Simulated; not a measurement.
# C₂H₁₀In₂O₂: a short trajectory

Aim: follow C₂H₁₀In₂O₂ for 20 steps with a Nosé-Hoover thermostat (300 K) and see how far bonds stretch and how energy moves between motion and potential.

Computed with an electronic-structure code, Gaussian basis. Level: BLYP/def2-SVP with D3(BJ) with three-body dispersion.

1 further run of the same task is left out (it didn't finish). Runs told in other sessions of the task aren't counted.

**1. The relaxed structure**

The structure was relaxed beforehand with PBE0-D4 in a triple-zeta def2 set. In takes the def2 core potential; no spin-orbit term is included.

SMILES `C[O+]1[InH2-][O+](C)[InH2-]1`, 16 atoms, charge 0, spin multiplicity 1.

Atoms are counted from 1 here; the program's logs count them from 0.

Bond lengths: C1–O2 1.408 Å, C1–H7 1.095 Å, C1–H8 1.095 Å, C1–H9 1.098 Å, O2–In3 2.160 Å, O2–In6 2.160 Å, In3–O4 2.160 Å, In3–H10 1.717 Å, In3–H11 1.707 Å, O4–C5 1.408 Å, O4–In6 2.160 Å, C5–H12 1.095 Å, C5–H13 1.098 Å, C5–H14 1.095 Å, In6–H15 1.717 Å, In6–H16 1.707 Å. Angles: O2–C1–H7 110.5°, O2–C1–H8 110.5°, O2–C1–H9 112.2°, H7–C1–H8 107.3°, H7–C1–H9 108.1°, H8–C1–H9 108.1°, C1–O2–In3 121.1°, C1–O2–In6 121.1°, In3–O2–In6 100.9°, O2–In3–O4 79.1°, O2–In3–H10 106.7°, O2–In3–H11 107.2°, O4–In3–H10 106.7°, O4–In3–H11 107.2°, H10–In3–H11 135.5°, In3–O4–C5 121.1°, In3–O4–In6 100.9°, C5–O4–In6 121.1° and more.

**2. The run**

The input, in.yaml:

```yaml
crystal:
  periodic: [false, false, false]
  atoms:
    - {symbol: C, position_ang: [0.017742, 2.515261, 0.219994]}
    - {symbol: O, position_ang: [-0.228295, 1.234154, 0.750745]}
    - {symbol: In, position_ang: [1.380745, -0.174713, 1.055368]}
    - {symbol: O, position_ang: [-0.115818, -1.449690, 0.159788]}
    - {symbol: C, position_ang: [0.222638, -2.364855, -0.855888]}
    - {symbol: In, position_ang: [-1.743092, -0.052092, -0.096510]}
    - {symbol: H, position_ang: [-0.900335, 3.112832, 0.217952]}
    - {symbol: H, position_ang: [0.752697, 3.049741, 0.831658]}
    - {symbol: H, position_ang: [0.398020, 2.471188, -0.808978]}
    - {symbol: H, position_ang: [2.551924, 0.141712, -0.159128]}
    - {symbol: H, position_ang: [1.422414, -0.540075, 2.722549]}
    - {symbol: H, position_ang: [1.011339, -3.043740, -0.513831]}
    - {symbol: H, position_ang: [0.576435, -1.862017, -1.765431]}
    - {symbol: H, position_ang: [-0.643598, -2.980131, -1.122409]}
    - {symbol: H, position_ang: [-1.822142, 0.313239, -1.771908]}
    - {symbol: H, position_ang: [-2.880654, -0.370824, 1.136028]}
basis:
  gaussian: {orbitals: def2-SVP}
magnetization: {spin_polarized: true, initial_magnetization: 0}
hamiltonian: {xc: {name: BLYP}, dispersion: d3bjatm}
md: {timestep: 1 fs, n_steps: 20, ensemble: nvt_nose_hoover, temperature: 300, initial_velocities: maxwell_boltzmann, seed: 748}
```

Launch:

```
$ dft run in.yaml --threads 4 --pin off --events-out ev --progress --plain --max-ram 11315MiB
```

The log of the run:

```text
Functional definition: BLYP
  name "BLYP"
  cite "Becke, Phys. Rev. A 38, 3098 (1988) doi:10.1103/PhysRevA.38.3098"
  cite "Lee, Yang & Parr, Phys. Rev. B 37, 785 (1988) doi:10.1103/PhysRevB.37.785"
  parameter beta = 0.0042
  parameter a = 0.04918
  parameter b = 0.132
  parameter c = 0.2533
  parameter d = 0.349
  exchange = b88_x(beta = beta)
  correlation = lyp_c(a = a, b = b, c = c, d = d)
1814 factors; their error is unknown
mean field evaluation 1: about -16653.7278 eV, gradient 5.9e1 eV
mean field evaluation 2: about -16530.6394 eV, gradient 1.6e2 eV
mean field evaluation 4: about -16668.7544 eV, gradient 9.9e0 eV
mean field evaluation 8: about -16669.1937 eV, gradient 1.4e-1 eV
mean field evaluation 16: about -16669.1485 eV, gradient 1.4e-4 eV
mean field -16669.14853448 eV, -612.5799098875 hartree, gradient 3.7e-5 eV, S^2 0.000000; 0 other end points of the search recorded, 0 dependent functions left out
the calculation of the forces begins
reference -16669.14899664 eV, -612.5799268715 hartree; 40, 40 occupied and 118, 118 virtual orbitals, 1814 factors
md step     0: t =     0.00 fs  T =   300.0 K  F+E_penalty+E_count = -16669.98740475 eV  E_kin = 0.542892 eV  conserved = -16669.44451275 eV  (31 SCF iters)
these checks for a lower state are left out or cut short: starts, cluster_reference, orbital_swaps, neighbouring_geometries, increment
1814 factors; their error is unknown
mean field -16669.13794260 eV, -612.5795206431 hartree, gradient 1.8e-5 eV, S^2 0.000000; 0 other end points of the search recorded, 0 dependent functions left out
the calculation of the forces begins
reference -16669.13840506 eV, -612.5795376380 hartree; 40, 40 occupied and 118, 118 virtual orbitals, 1814 factors
md step     1: t =     1.00 fs  T =   293.9 K  F+E_penalty+E_count = -16669.97602465 eV  E_kin = 0.531936 eV  conserved = -16669.44408855 eV  (32 SCF iters, 3 dispersion substeps)
these checks for a lower state are left out or cut short: starts, cluster_reference, orbital_swaps, neighbouring_geometries, increment
1814 factors; their error is unknown
mean field evaluation 32: about -16669.0879 eV, gradient 1.5e-5 eV
mean field -16669.08794422 eV, -612.5776832364 hartree, gradient 1.5e-5 eV, S^2 0.000000; 0 other end points of the search recorded, 0 dependent functions left out
the calculation of the forces begins
reference -16669.08840720 eV, -612.5777002508 hartree; 40, 40 occupied and 118, 118 virtual orbitals, 1814 factors
md step     2: t =     2.00 fs  T =   266.4 K  F+E_penalty+E_count = -16669.92458177 eV  E_kin = 0.482169 eV  conserved = -16669.44241659 eV  (33 SCF iters, 3 dispersion substeps)
these checks for a lower state are left out or cut short: starts, cluster_reference, orbital_swaps, neighbouring_geometries, increment
1814 factors; their error is unknown
mean field -16669.02296499 eV, -612.5752952937 hartree, gradient 1.6e-5 eV, S^2 0.000000; 0 other end points of the search recorded, 0 dependent functions left out
the calculation of the forces begins
reference -16669.02342853 eV, -612.5753123284 hartree; 40, 40 occupied and 118, 118 virtual orbitals, 1814 factors
md step     3: t =     3.00 fs  T =   230.3 K  F+E_penalty+E_count = -16669.85768906 eV  E_kin = 0.416684 eV  conserved = -16669.44102170 eV  (33 SCF iters, 3 dispersion substeps)
these checks for a lower state are left out or cut short: starts, cluster_reference, orbital_swaps, neighbouring_geometries, increment
1814 factors; their error is unknown
mean field -16668.96515065 eV, -612.5731706558 hartree, gradient 1.6e-5 eV, S^2 0.000000; 0 other end points of the search recorded, 0 dependent functions left out
the calculation of the forces begins
reference -16668.96561465 eV, -612.5731877076 hartree; 40, 40 occupied and 118, 118 virtual orbitals, 1814 factors
md step     4: t =     4.00 fs  T =   197.7 K  F+E_penalty+E_count = -16669.79774060 eV  E_kin = 0.357805 eV  conserved = -16669.43998129 eV  (33 SCF iters, 3 dispersion substeps)
these checks for a lower state are left out or cut short: starts, cluster_reference, orbital_swaps, neighbouring_geometries, increment
1814 factors; their error is unknown
mean field -16668.93053319 eV, -612.5718984880 hartree, gradient 1.5e-5 eV, S^2 0.000000; 0 other end points of the search recorded, 0 dependent functions left out
the calculation of the forces begins
reference -16668.93099756 eV, -612.5719155531 hartree; 40, 40 occupied and 118, 118 virtual orbitals, 1814 factors
md step     5: t =     5.00 fs  T =   177.8 K  F+E_penalty+E_count = -16669.76101454 eV  E_kin = 0.321688 eV  conserved = -16669.43941970 eV  (33 SCF iters, 3 dispersion substeps)
these checks for a lower state are left out or cut short: starts, cluster_reference, orbital_swaps, neighbouring_geometries, increment
1814 factors; their error is unknown
mean field -16668.92665202 eV, -612.5717558574 hartree, gradient 1.5e-5 eV, S^2 0.000000; 0 other end points of the search recorded, 0 dependent functions left out
the calculation of the forces begins
reference -16668.92711664 eV, -612.5717729320 hartree; 40, 40 occupied and 118, 118 virtual orbitals, 1814 factors
md step     6: t =     6.00 fs  T =   174.3 K  F+E_penalty+E_count = -16669.75523389 eV  E_kin = 0.315480 eV  conserved = -16669.43991797 eV  (33 SCF iters, 3 dispersion substeps)
these checks for a lower state are left out or cut short: starts, cluster_reference, orbital_swaps, neighbouring_geometries, increment
1814 factors; their error is unknown
mean field evaluation 64: about -16668.9458 eV, gradient 6.0e-5 eV
mean field -16668.94584204 eV, -612.5724610776 hartree, gradient 1.5e-5 eV, S^2 0.000000; 0 other end points of the search recorded, 0 dependent functions left out
the calculation of the forces begins
reference -16668.94630678 eV, -612.5724781565 hartree; 40, 40 occupied and 118, 118 virtual orbitals, 1814 factors
md step     7: t =     7.00 fs  T =   183.5 K  F+E_penalty+E_count = -16669.77280144 eV  E_kin = 0.332011 eV  conserved = -16669.44105434 eV  (33 SCF iters, 3 dispersion substeps)
these checks for a lower state are left out or cut short: starts, cluster_reference, orbital_swaps, neighbouring_geometries, increment
1814 factors; their error is unknown
mean field -16668.97256227 eV, -612.5734430280 hartree, gradient 1.5e-5 eV, S^2 0.000000; 0 other end points of the search recorded, 0 dependent functions left out
the calculation of the forces begins
reference -16668.97302697 eV, -612.5734601053 hartree; 40, 40 occupied and 118, 118 virtual orbitals, 1814 factors
md step     8: t =     8.00 fs  T =   197.4 K  F+E_penalty+E_count = -16669.79811362 eV  E_kin = 0.357190 eV  conserved = -16669.44131980 eV  (33 SCF iters, 3 dispersion substeps)
these checks for a lower state are left out or cut short: starts, cluster_reference, orbital_swaps, neighbouring_geometries, increment
1814 factors; their error is unknown
mean field -16669.00393266 eV, -612.5745958687 hartree, gradient 1.5e-5 eV, S^2 0.000000; 0 other end points of the search recorded, 0 dependent functions left out
the calculation of the forces begins
reference -16669.00439720 eV, -612.5746129400 hartree; 40, 40 occupied and 118, 118 virtual orbitals, 1814 factors
md step     9: t =     9.00 fs  T =   214.5 K  F+E_penalty+E_count = -16669.82814009 eV  E_kin = 0.388135 eV  conserved = -16669.44056998 eV  (33 SCF iters, 3 dispersion substeps)
these checks for a lower state are left out or cut short: starts, cluster_reference, orbital_swaps, neighbouring_geometries, increment
1814 factors; their error is unknown
mean field -16669.04963555 eV, -612.5762754189 hartree, gradient 1.5e-5 eV, S^2 0.000000; 0 other end points of the search recorded, 0 dependent functions left out
the calculation of the forces begins
reference -16669.05009991 eV, -612.5762924838 hartree; 40, 40 occupied and 118, 118 virtual orbitals, 1814 factors
md step    10: t =    10.00 fs  T =   238.8 K  F+E_penalty+E_count = -16669.87240086 eV  E_kin = 0.432128 eV  conserved = -16669.44104671 eV  (33 SCF iters, 3 dispersion substeps)
these checks for a lower state are left out or cut short: starts, cluster_reference, orbital_swaps, neighbouring_geometries, increment
1814 factors; their error is unknown
mean field -16669.10180646 eV, -612.5781926645 hartree, gradient 1.6e-5 eV, S^2 0.000000; 0 other end points of the search recorded, 0 dependent functions left out
the calculation of the forces begins
reference -16669.10227077 eV, -612.5782097273 hartree; 40, 40 occupied and 118, 118 virtual orbitals, 1814 factors
md step    11: t =    11.00 fs  T =   265.7 K  F+E_penalty+E_count = -16669.92293184 eV  E_kin = 0.480765 eV  conserved = -16669.44319195 eV  (32 SCF iters, 3 dispersion substeps)
these checks for a lower state are left out or cut short: starts, cluster_reference, orbital_swaps, neighbouring_geometries, increment
1814 factors; their error is unknown
mean field evaluation 96: about -16669.1646 eV, gradient 1.4e0 eV
mean field -16669.13028349 eV, -612.5792391759 hartree, gradient 1.6e-5 eV, S^2 0.000000; 0 other end points of the search recorded, 0 dependent functions left out
the calculation of the forces begins
reference -16669.13074794 eV, -612.5792562442 hartree; 40, 40 occupied and 118, 118 virtual orbitals, 1814 factors
md step    12: t =    12.00 fs  T =   280.0 K  F+E_penalty+E_count = -16669.94958067 eV  E_kin = 0.506613 eV  conserved = -16669.44427630 eV  (32 SCF iters, 3 dispersion substeps)
these checks for a lower state are left out or cut short: starts, cluster_reference, orbital_swaps, neighbouring_geometries, increment
1814 factors; their error is unknown
mean field -16669.11885397 eV, -612.5788191487 hartree, gradient 1.6e-5 eV, S^2 0.000000; 0 other end points of the search recorded, 0 dependent functions left out
the calculation of the forces begins
reference -16669.11931881 eV, -612.5788362315 hartree; 40, 40 occupied and 118, 118 virtual orbitals, 1814 factors
md step    13: t =    13.00 fs  T =   273.2 K  F+E_penalty+E_count = -16669.93625451 eV  E_kin = 0.494426 eV  conserved = -16669.44343245 eV  (32 SCF iters, 3 dispersion substeps)
these checks for a lower state are left out or cut short: starts, cluster_reference, orbital_swaps, neighbouring_geometries, increment
1814 factors; their error is unknown
mean field -16669.07844251 eV, -612.5773340551 hartree, gradient 1.7e-5 eV, S^2 0.000000; 0 other end points of the search recorded, 0 dependent functions left out
the calculation of the forces begins
reference -16669.07890794 eV, -612.5773511594 hartree; 40, 40 occupied and 118, 118 virtual orbitals, 1814 factors
md step    14: t =    14.00 fs  T =   250.7 K  F+E_penalty+E_count = -16669.89406693 eV  E_kin = 0.453676 eV  conserved = -16669.44228340 eV  (32 SCF iters, 3 dispersion substeps)
these checks for a lower state are left out or cut short: starts, cluster_reference, orbital_swaps, neighbouring_geometries, increment
1814 factors; their error is unknown
mean field -16669.02677923 eV, -612.5754354646 hartree, gradient 1.8e-5 eV, S^2 0.000000; 0 other end points of the search recorded, 0 dependent functions left out
the calculation of the forces begins
reference -16669.02724529 eV, -612.5754525920 hartree; 40, 40 occupied and 118, 118 virtual orbitals, 1814 factors
md step    15: t =    15.00 fs  T =   222.1 K  F+E_penalty+E_count = -16669.84094419 eV  E_kin = 0.401836 eV  conserved = -16669.44127681 eV  (33 SCF iters, 3 dispersion substeps)
these checks for a lower state are left out or cut short: starts, cluster_reference, orbital_swaps, neighbouring_geometries, increment
1814 factors; their error is unknown
mean field evaluation 128: about -16668.9800 eV, gradient 4.4e-4 eV
mean field -16668.97996807 eV, -612.5737151863 hartree, gradient 1.7e-5 eV, S^2 0.000000; 0 other end points of the search recorded, 0 dependent functions left out
the calculation of the forces begins
reference -16668.98043462 eV, -612.5737323317 hartree; 40, 40 occupied and 118, 118 virtual orbitals, 1814 factors
md step    16: t =    16.00 fs  T =   196.3 K  F+E_penalty+E_count = -16669.79314117 eV  E_kin = 0.355286 eV  conserved = -16669.44028656 eV  (33 SCF iters, 3 dispersion substeps)
these checks for a lower state are left out or cut short: starts, cluster_reference, orbital_swaps, neighbouring_geometries, increment
1814 factors; their error is unknown
mean field -16668.95226089 eV, -612.5726969660 hartree, gradient 1.8e-5 eV, S^2 0.000000; 0 other end points of the search recorded, 0 dependent functions left out
the calculation of the forces begins
reference -16668.95272767 eV, -612.5727141200 hartree; 40, 40 occupied and 118, 118 virtual orbitals, 1814 factors
md step    17: t =    17.00 fs  T =   181.0 K  F+E_penalty+E_count = -16669.76498311 eV  E_kin = 0.327547 eV  conserved = -16669.44012902 eV  (33 SCF iters, 3 dispersion substeps)
these checks for a lower state are left out or cut short: starts, cluster_reference, orbital_swaps, neighbouring_geometries, increment
1814 factors; their error is unknown
mean field -16668.94547644 eV, -612.5724476420 hartree, gradient 2.1e-5 eV, S^2 0.000000; 0 other end points of the search recorded, 0 dependent functions left out
the calculation of the forces begins
reference -16668.94594322 eV, -612.5724647961 hartree; 40, 40 occupied and 118, 118 virtual orbitals, 1814 factors
md step    18: t =    18.00 fs  T =   176.9 K  F+E_penalty+E_count = -16669.75825220 eV  E_kin = 0.320118 eV  conserved = -16669.44110145 eV  (32 SCF iters, 3 dispersion substeps)
these checks for a lower state are left out or cut short: starts, cluster_reference, orbital_swaps, neighbouring_geometries, increment
1814 factors; their error is unknown
mean field -16668.94622678 eV, -612.5724752166 hartree, gradient 2.1e-5 eV, S^2 0.000000; 0 other end points of the search recorded, 0 dependent functions left out
the calculation of the forces begins
reference -16668.94669348 eV, -612.5724923675 hartree; 40, 40 occupied and 118, 118 virtual orbitals, 1814 factors
1814 factors; their error is unknown
mean field evaluation 160: about -16668.9898 eV, gradient 6.8e-1 eV
mean field -16668.94622678 eV, -612.5724752166 hartree, gradient 2.1e-5 eV, S^2 0.000000; 1 other end points of the search recorded, 0 dependent functions left out
the calculation of the forces begins
reference -16668.94669348 eV, -612.5724923675 hartree; 40, 40 occupied and 118, 118 virtual orbitals, 1814 factors
md step    19: t =    19.00 fs  T =   177.3 K  F+E_penalty+E_count = -16669.75939441 eV  E_kin = 0.320788 eV  conserved = -16669.44187132 eV  (33 SCF iters, 3 dispersion substeps)
these checks for a lower state are left out or cut short: starts, cluster_reference, orbital_swaps, neighbouring_geometries, increment
1814 factors; their error is unknown
mean field -16668.94494238 eV, -612.5724280157 hartree, gradient 1.7e-5 eV, S^2 0.000000; 0 other end points of the search recorded, 0 dependent functions left out
the calculation of the forces begins
reference -16668.94540905 eV, -612.5724451657 hartree; 40, 40 occupied and 118, 118 virtual orbitals, 1814 factors
1814 factors; their error is unknown
mean field evaluation 192: about -16668.9449 eV, gradient 1.2e-1 eV
mean field -16668.94494238 eV, -612.5724280157 hartree, gradient 1.7e-5 eV, S^2 0.000000; 1 other end points of the search recorded, 0 dependent functions left out
the calculation of the forces begins
reference -16668.94540905 eV, -612.5724451657 hartree; 40, 40 occupied and 118, 118 virtual orbitals, 1814 factors
md step    20: t =    20.00 fs  T =   177.3 K  F+E_penalty+E_count = -16669.75857580 eV  E_kin = 0.320904 eV  conserved = -16669.44126211 eV  (33 SCF iters, 3 dispersion substeps)
Total energy: -16669.75904247 eV, -612.6023456424 hartree
Atom 0 at    -0.059785     2.561027     0.168781 Å, force    -0.434531    -0.494585     0.356017 eV/Å
Atom 1 at    -0.265558     1.262364     0.795724 Å, force    -0.161950     0.756250     0.225587 eV/Å
Atom 2 at     1.428509    -0.181104     1.078011 Å, force    -0.510816     0.163528    -0.288279 eV/Å
Atom 3 at    -0.138968    -1.538565     0.152120 Å, force     0.971512    -0.151651    -0.405832 eV/Å
Atom 4 at     0.238008    -2.471183    -0.893397 Å, force    -1.095973     0.573859    -0.314072 eV/Å
Atom 5 at    -1.775313    -0.031979    -0.111222 Å, force    -0.077258    -0.244123     0.335922 eV/Å
Atom 6 at    -1.028738     3.127783    -0.045748 Å, force     0.759835    -0.619986     0.223613 eV/Å
Atom 7 at     0.622938     3.212250     0.740560 Å, force    -0.151622     0.118871     0.651769 eV/Å
Atom 8 at     0.504736     2.380750    -0.734857 Å, force     0.168913     0.128062    -1.308350 eV/Å
Atom 9 at     2.460265     0.349308    -0.181638 Å, force     0.276109    -0.033294    -0.345566 eV/Å
Atom 10 at     1.662052    -0.447393     2.744042 Å, force    -0.090093    -0.197637     0.311632 eV/Å
Atom 11 at     1.019496    -3.191719    -0.636270 Å, force     0.120101    -0.500775     0.825647 eV/Å
Atom 12 at     0.664550    -2.016942    -1.807553 Å, force    -0.057004     0.646724    -0.212614 eV/Å
Atom 13 at    -0.696867    -2.994618    -1.228102 Å, force     0.436731    -0.164875     0.165047 eV/Å
Atom 14 at    -2.037480     0.659785    -1.652620 Å, force     0.051819     0.021166    -0.388794 eV/Å
Atom 15 at    -2.775773    -0.665817     1.130289 Å, force    -0.205772    -0.001532     0.168273 eV/Å
Dipole moment:     0.161665     0.036089    -0.279229 e Å
```

Run time: 88 s. Hardware: 4 threads of Arm Neoverse V2, shared host.

**3. Frames and traces**

Step by step, with energies from the first frame:

```tsv
time (fs)	T (K)	potential (meV)	conserved (meV)	In3–H10 (Å)
0.0	300	0.0	0.00	1.717
1.0	294	11.4	0.42	1.702
2.0	266	62.8	2.10	1.692
3.0	230	129.7	3.49	1.689
4.0	198	189.7	4.53	1.692
5.0	178	226.4	5.09	1.701
6.0	174	232.2	4.59	1.716
7.0	183	214.6	3.46	1.734
8.0	197	189.3	3.19	1.754
9.0	214	159.3	3.94	1.773
10.0	239	115.0	3.47	1.789
11.0	266	64.5	1.32	1.802
12.0	280	37.8	0.24	1.810
13.0	273	51.1	1.08	1.813
14.0	251	93.3	2.23	1.809
15.0	222	146.5	3.24	1.801
16.0	196	194.3	4.23	1.787
17.0	181	222.4	4.38	1.769
18.0	177	229.2	3.41	1.750
19.0	177	228.0	2.64	1.730
20.0	177	228.8	3.25	1.712
```

Positions (Å) and forces (eV/Å) at 20.0 fs:

```xyz
16

C    -0.060    2.561    0.169   -0.435   -0.495    0.356
O    -0.266    1.262    0.796   -0.162    0.756    0.226
In    1.429   -0.181    1.078   -0.511    0.164   -0.288
O    -0.139   -1.539    0.152    0.972   -0.152   -0.406
C     0.238   -2.471   -0.893   -1.096    0.574   -0.314
In   -1.775   -0.032   -0.111   -0.077   -0.244    0.336
H    -1.029    3.128   -0.046    0.760   -0.620    0.224
H     0.623    3.212    0.741   -0.152    0.119    0.652
H     0.505    2.381   -0.735    0.169    0.128   -1.308
H     2.460    0.349   -0.182    0.276   -0.033   -0.346
H     1.662   -0.447    2.744   -0.090   -0.198    0.312
H     1.019   -3.192   -0.636    0.120   -0.501    0.826
H     0.665   -2.017   -1.808   -0.057    0.647   -0.213
H    -0.697   -2.995   -1.228    0.437   -0.165    0.165
H    -2.037    0.660   -1.653    0.052    0.021   -0.389
H    -2.776   -0.666    1.130   -0.206   -0.002    0.168
```

**4. Summary of results**

| quantity | value |
| --- | --- |
| length | 20 steps of 1.0 fs |
| temperature, first and last frame | 300, 177 K |
| temperature, second half | mean 222 K, from 177 to 280 K |
| swing of the potential | 232 meV |
| largest change of the conserved energy | 5.09 meV |
| range of In3–H10 | 1.689 to 1.813 Å |

What this shows: From 300 K at the start the temperature swings between 174 and 300 K: with 16 atoms it has no steady value yet; energy flows between kinetic and potential parts, and any thermostat adds or takes heat. The conserved energy moves by 5.09 meV, 2.2 % of the potential's swing, so the step is short enough for this stretch. In3–H10 swings most, by 0.12 Å; no bond breaks. A run of 20 fs gives no averages.
